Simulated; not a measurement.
# C₃H₅FGe: single points with varied inputs

How do the results and run time of C₃H₅FGe respond when the settings are drawn wide?

Program: an electronic-structure code, Gaussian basis. Level of theory: the settings change from run to run. These are calculated values, not measurements.

## 1. The molecule

The geometry comes from an earlier relaxation with PBE0-D4 in a triple-zeta def2 set; it is a stationary point, not always the lowest conformer.

10 atoms, charge 0, spin multiplicity 1.

Atoms are counted from 1 here; the program's logs count them from 0.

Bond lengths: C1–C2 1.205 Å, C1–H6 1.066 Å, C2–Ge3 1.898 Å, Ge3–C4 1.931 Å, Ge3–F5 1.743 Å, Ge3–H7 1.533 Å, C4–H8 1.091 Å, C4–H9 1.090 Å, C4–H10 1.090 Å. Angles: C2–C1–H6 179.4°, C1–C2–Ge3 178.1°, C2–Ge3–C4 111.6°, C2–Ge3–F5 106.0°, C2–Ge3–H7 110.2°, C4–Ge3–F5 107.0°, C4–Ge3–H7 115.6°, F5–Ge3–H7 105.8°, Ge3–C4–H8 110.0°, Ge3–C4–H9 110.0°, Ge3–C4–H10 109.4°, H8–C4–H9 109.2°, H8–C4–H10 109.0°, H9–C4–H10 109.3°.

## 2. B2PLYP/aug-pcseg-2

Set apart from the defaults: atoms shaken by 0.03 Å, density fitting with def2-universal-jkfit.

Input file in.yaml:

```yaml
crystal:
  periodic: [false, false, false]
  atoms:
    - {symbol: C, position_ang: [-2.670422, 0.377085, -0.525825]}
    - {symbol: C, position_ang: [-1.389561, 0.291997, -0.592299]}
    - {symbol: Ge, position_ang: [0.497569, 0.118671, -0.698470]}
    - {symbol: C, position_ang: [1.180816, -0.527809, 1.006695]}
    - {symbol: F, position_ang: [1.068824, 1.745557, -0.886051]}
    - {symbol: H, position_ang: [-3.716279, 0.362157, -0.466643]}
    - {symbol: H, position_ang: [0.974162, -0.659614, -1.851845]}
    - {symbol: H, position_ang: [0.847611, -1.520122, 1.246218]}
    - {symbol: H, position_ang: [2.280599, -0.498206, 1.022932]}
    - {symbol: H, position_ang: [0.880656, 0.228722, 1.835910]}
basis:
  gaussian: {orbitals: aug-pcseg-2, fitting: {mean_field: def2-universal-jkfit}}
hamiltonian: {xc: {name: B2PLYP}}
```

The run is started by

```
$ dft run in.yaml --threads 4 --pin off --events-out ev --progress --plain --max-ram 10444MiB
```

What it wrote:

```text
Functional definition: B2PLYP
  name "B2PLYP"
  cite "Grimme, J. Chem. Phys. 124, 034108 (2006) doi:10.1063/1.2148954"
  cite "Becke, Phys. Rev. A 38, 3098 (1988) doi:10.1103/PhysRevA.38.3098"
  cite "Lee, Yang & Parr, Phys. Rev. B 37, 785 (1988) doi:10.1103/PhysRevB.37.785"
  parameter a = 0.53
  parameter c = 0.27
  exchange = (1 - a)*b88_x + a*exact_x
  correlation = (1 - c)*lyp_c + c*(mp2_os + mp2_ss)
658 factors; integrals over basis functions are off by at most 1.1e0 eV
mean field evaluation 1: about -62399.8090 eV, gradient 5.8e1 eV
mean field evaluation 2: about -62399.8093 eV, gradient 5.8e1 eV
mean field evaluation 4: about -62406.6879 eV, gradient 6.6e0 eV
mean field evaluation 8: about -62406.7526 eV, gradient 8.9e-2 eV
mean field evaluation 16: about -62406.7526 eV, gradient 5.0e-5 eV
mean field -62406.75259319 eV, -2293.4058569836 hartree, gradient 6.5e-6 eV, S^2 0.000000; 0 other end points of the search recorded, 0 dependent functions left out
13 core orbitals not correlated: weight in the atoms' cores, before any rotation towards them, 1.000 or more for the frozen orbitals, at most 0.000 for the correlated occupied ones
reference -62406.75280655 eV, -2293.4058648244 hartree; 19, 19 occupied and 326, 326 virtual orbitals, 658 factors
second order -31.25360618 eV of doubles, -0.00000000 eV of singles
Total energy: -62415.19128022 eV, -2293.7159730119 hartree
```

It took 11 s on 4 threads of Arm Neoverse V1, shared host; peak memory 0.74 GiB.

## 3. B97M-V/def2-TZVPD

This run has charge +1, multiplicity 2, atoms shaken by 0.15 Å, density fitting with def2-universal-jkfit, a point charge of 1.00 e beside it, relativity set to none.

Input file in.yaml:

```yaml
crystal:
  periodic: [false, false, false]
  atoms:
    - {symbol: C, position_ang: [-2.867592, 0.616860, -0.375137]}
    - {symbol: C, position_ang: [-1.314426, 0.391154, -0.540421]}
    - {symbol: Ge, position_ang: [0.343126, 0.223828, -0.599729]}
    - {symbol: C, position_ang: [1.299976, -0.433895, 1.104018]}
    - {symbol: F, position_ang: [1.257073, 1.728045, -0.772286]}
    - {symbol: H, position_ang: [-3.943378, 0.538248, -0.546598]}
    - {symbol: H, position_ang: [0.949679, -0.797605, -1.883851]}
    - {symbol: H, position_ang: [1.128649, -1.579925, 1.226227]}
    - {symbol: H, position_ang: [2.150870, -0.386402, 1.233697]}
    - {symbol: H, position_ang: [0.980842, 0.214464, 1.691892]}
basis:
  gaussian: {orbitals: def2-TZVPD, fitting: {mean_field: def2-universal-jkfit}, point_charges: [{charge: 1.00, position_ang: [5.217, -0.289, -0.003]}]}
total_charge: 1
magnetization: {spin_polarized: true, initial_magnetization: 1}
hamiltonian: {xc: {name: B97M-V}, pseudopotentials: {relativity: none}}
output: {forces: true}
```

Same command.

What it wrote, shortened:

```text
Functional definition: B97M-V
  name "B97M-V"
  cite "Mardirossian & Head-Gordon, J. Chem. Phys. 142, 074111 (2015) doi:10.1063/1.4907719"
  cite "Becke, J. Chem. Phys. 107, 8554 (1997) doi:10.1063/1.475007"
  cite "Vydrov & Van Voorhis, J. Chem. Phys. 133, 244103 (2010) doi:10.1063/1.3521275"
  # Of w^i u^j: cxij and so on, Table III.
[...]
  gx(w, u) = cx00 + cx01*u + cx02*u^2 + (cx10 + cx11*u)*w
  gss(w, u) = css00 + css02*u^2 + css10*w + (css32*w^3 + css42*w^4)*u^2
  gos(w, u) = cos00 + cos01*u + cos03*u^3 + cos10*w + cos32*w^3*u^2
[...]
      + integral(e_c_pw_mod_opposite_spin*gos(b97_w_opposite, b97_u_opposite)) + vv10(b, c)
658 factors; integrals over basis functions are off by at most 1.6e0 eV
[...]
mean field -62399.01268528 eV, -2293.1214206142 hartree, gradient 2.0e-5 eV, S^2 0.883537; 6 other end points of the search recorded, 0 dependent functions left out
[...]
Atom 0 at    -2.867592     0.616860    -0.375137 Å, force    11.099405    -1.658908    -1.399641 eV/Å
Atom 1 at    -1.314426     0.391154    -0.540421 Å, force   -17.929299     2.128573     1.437064 eV/Å
Atom 2 at     0.343126     0.223828    -0.599729 Å, force     9.218814    -0.965653    -1.227041 eV/Å
Atom 3 at     1.299976    -0.433895     1.104018 Å, force   -11.920979    -8.476115    -6.605950 eV/Å
Atom 4 at     1.257073     1.728045    -0.772286 Å, force    -0.778329    -0.938462     0.005894 eV/Å
Atom 5 at    -3.943378     0.538248    -0.546598 Å, force     0.273078     0.057866     0.129224 eV/Å
Atom 6 at     0.949679    -0.797605    -1.883851 Å, force    -0.996618     1.143688     1.382758 eV/Å
Atom 7 at     1.128649    -1.579925     1.226227 Å, force    -0.759652     2.339590     0.080201 eV/Å
Atom 8 at     2.150870    -0.386402     1.233697 Å, force    15.438123     1.292576     0.512547 eV/Å
Atom 9 at     0.980842     0.214464     1.691892 Å, force    -4.000398     5.017156     5.728800 eV/Å
Dipole moment:    -1.720531    -0.525318     0.205974 e Å
```

Wall time 33 s (4 threads of Arm Neoverse V1, shared host); peak memory 0.67 GiB.

Largest force 18.112 eV/Å, ⟨S²⟩ 0.884. The spin excess of 0.13 shows a contaminated determinant.

## 4. r2SCAN0/def2-mTZVPP

Set apart from the defaults: finite nuclei, D3(BJ) with three-body dispersion.

Input file in.yaml:

```yaml
crystal:
  periodic: [false, false, false]
  atoms:
    - {symbol: C, position_ang: [-2.603621, 0.314043, -0.544707]}
    - {symbol: C, position_ang: [-1.400798, 0.265612, -0.599369]}
    - {symbol: Ge, position_ang: [0.491855, 0.136094, -0.655004]}
    - {symbol: C, position_ang: [1.211567, -0.472197, 1.030344]}
    - {symbol: F, position_ang: [1.076671, 1.758920, -0.901888]}
    - {symbol: H, position_ang: [-3.667514, 0.367682, -0.499867]}
    - {symbol: H, position_ang: [0.933218, -0.660167, -1.888885]}
    - {symbol: H, position_ang: [0.857942, -1.481671, 1.245462]}
    - {symbol: H, position_ang: [2.301015, -0.475484, 0.990471]}
    - {symbol: H, position_ang: [0.882764, 0.196068, 1.826343]}
basis:
  gaussian: {orbitals: def2-mTZVPP, nuclear_model: gaussian}
hamiltonian: {xc: {name: r2SCAN0}, dispersion: d3bjatm}
```

Launched as before.

What it wrote, shortened:

```text
Functional definition: r2SCAN0
  name "r2SCAN0"
  cite "Bursch, Neugebauer, Ehlert & Grimme, J. Chem. Phys. 156, 134105 (2022) doi:10.1063/5.0086040"
  cite "Furness, Kaplan, Ning, Perdew & Sun, J. Phys. Chem. Lett. 11, 8208 (2020) doi:10.1021/acs.jpclett.0c02405"
  cite "Furness, Kaplan, Ning, Perdew & Sun, J. Phys. Chem. Lett. 11, 9248 (2020) doi:10.1021/acs.jpclett.0c03077"
  parent r2scan
[...]
1394 factors; their error is unknown
[...]
mean field -62424.32685120 eV, -2294.0516990530 hartree, gradient 3.8e-5 eV, S^2 0.000000; 0 other end points of the search recorded, 0 dependent functions left out
reference -62424.32685906 eV, -2294.0516993419 hartree; 32, 32 occupied and 110, 110 virtual orbitals, 1394 factors
Total energy: -62424.39026093 eV, -2294.0540293176 hartree
```

It took 2.6 s on 4 threads of Arm Neoverse V1, shared host; peak memory 0.32 GiB.

## 5. B3LYP/STO-3G

Options: charge +1, multiplicity 2, a point charge of 2.00 e beside it, D3(BJ) dispersion.

in.yaml, as its differences from that of step 4:

```diff
@@ -14,3 +14,6 @@
 basis:
-  gaussian: {orbitals: def2-mTZVPP, nuclear_model: gaussian}
-hamiltonian: {xc: {name: r2SCAN0}, dispersion: d3bjatm}
+  gaussian: {orbitals: STO-3G, point_charges: [{charge: 2.00, position_ang: [5.625, -0.671, 0.369]}]}
+total_charge: 1
+magnetization: {spin_polarized: true, initial_magnetization: 1}
+hamiltonian: {xc: {name: B3LYP}, dispersion: d3bj}
+output: {forces: true}
```

The command is unchanged.

What it wrote, shortened:

```text
Functional definition: B3LYP
  name "B3LYP"
  cite "Stephens, Devlin, Chabalowski & Frisch, J. Phys. Chem. 98, 11623 (1994) doi:10.1021/j100096a001"
  cite "Becke, Phys. Rev. A 38, 3098 (1988) doi:10.1103/PhysRevA.38.3098"
  cite "Lee, Yang & Parr, Phys. Rev. B 37, 785 (1988) doi:10.1103/PhysRevB.37.785"
  cite "Vosko, Wilk & Nusair, Can. J. Phys. 58, 1200 (1980) doi:10.1139/p80-159"
[...]
527 factors; integrals over basis functions are off by at most 2.9e-5 eV
[...]
mean field -61683.58993510 eV, -2266.8301194760 hartree, gradient 7.6e-6 eV, S^2 0.751979; 4 other end points of the search recorded, 0 dependent functions left out
[...]
reference -61683.59014121 eV, -2266.8301270505 hartree; 32, 31 occupied and 11, 12 virtual orbitals, 527 factors
Total energy: -61683.93099931 eV, -2266.8426533543 hartree
Atom 0 at    -2.603621     0.314043    -0.544707 Å, force    -3.103067     0.168604     0.099115 eV/Å
Atom 1 at    -1.400798     0.265612    -0.599369 Å, force     7.064510    -0.471038    -0.233578 eV/Å
Atom 2 at     0.491855     0.136094    -0.655004 Å, force    -2.228043    -0.282068    -0.705614 eV/Å
Atom 3 at     1.211567    -0.472197     1.030344 Å, force    -0.299610     0.345928    -1.349631 eV/Å
Atom 4 at     1.076671     1.758920    -0.901888 Å, force    -0.071685    -0.346017     0.072798 eV/Å
Atom 5 at    -3.667514     0.367682    -0.499867 Å, force    -1.720290     0.077772     0.072151 eV/Å
Atom 6 at     0.933218    -0.660167    -1.888885 Å, force    -0.395998     0.739549     1.426822 eV/Å
Atom 7 at     0.857942    -1.481671     1.245462 Å, force    -0.148424    -0.346114     0.092650 eV/Å
Atom 8 at     2.301015    -0.475484     0.990471 Å, force     0.246698    -0.006134     0.054581 eV/Å
Atom 9 at     0.882764     0.196068     1.826343 Å, force    -0.114028     0.229475     0.352240 eV/Å
Dipole moment:    -0.920123    -0.149636    -0.032281 e Å
```

Run time: 1.9 s. Hardware: 4 threads of Arm Neoverse V1, shared host.

Largest force 7.084 eV/Å, ⟨S²⟩ 0.752.

(Part 1 of 2 ends here.)
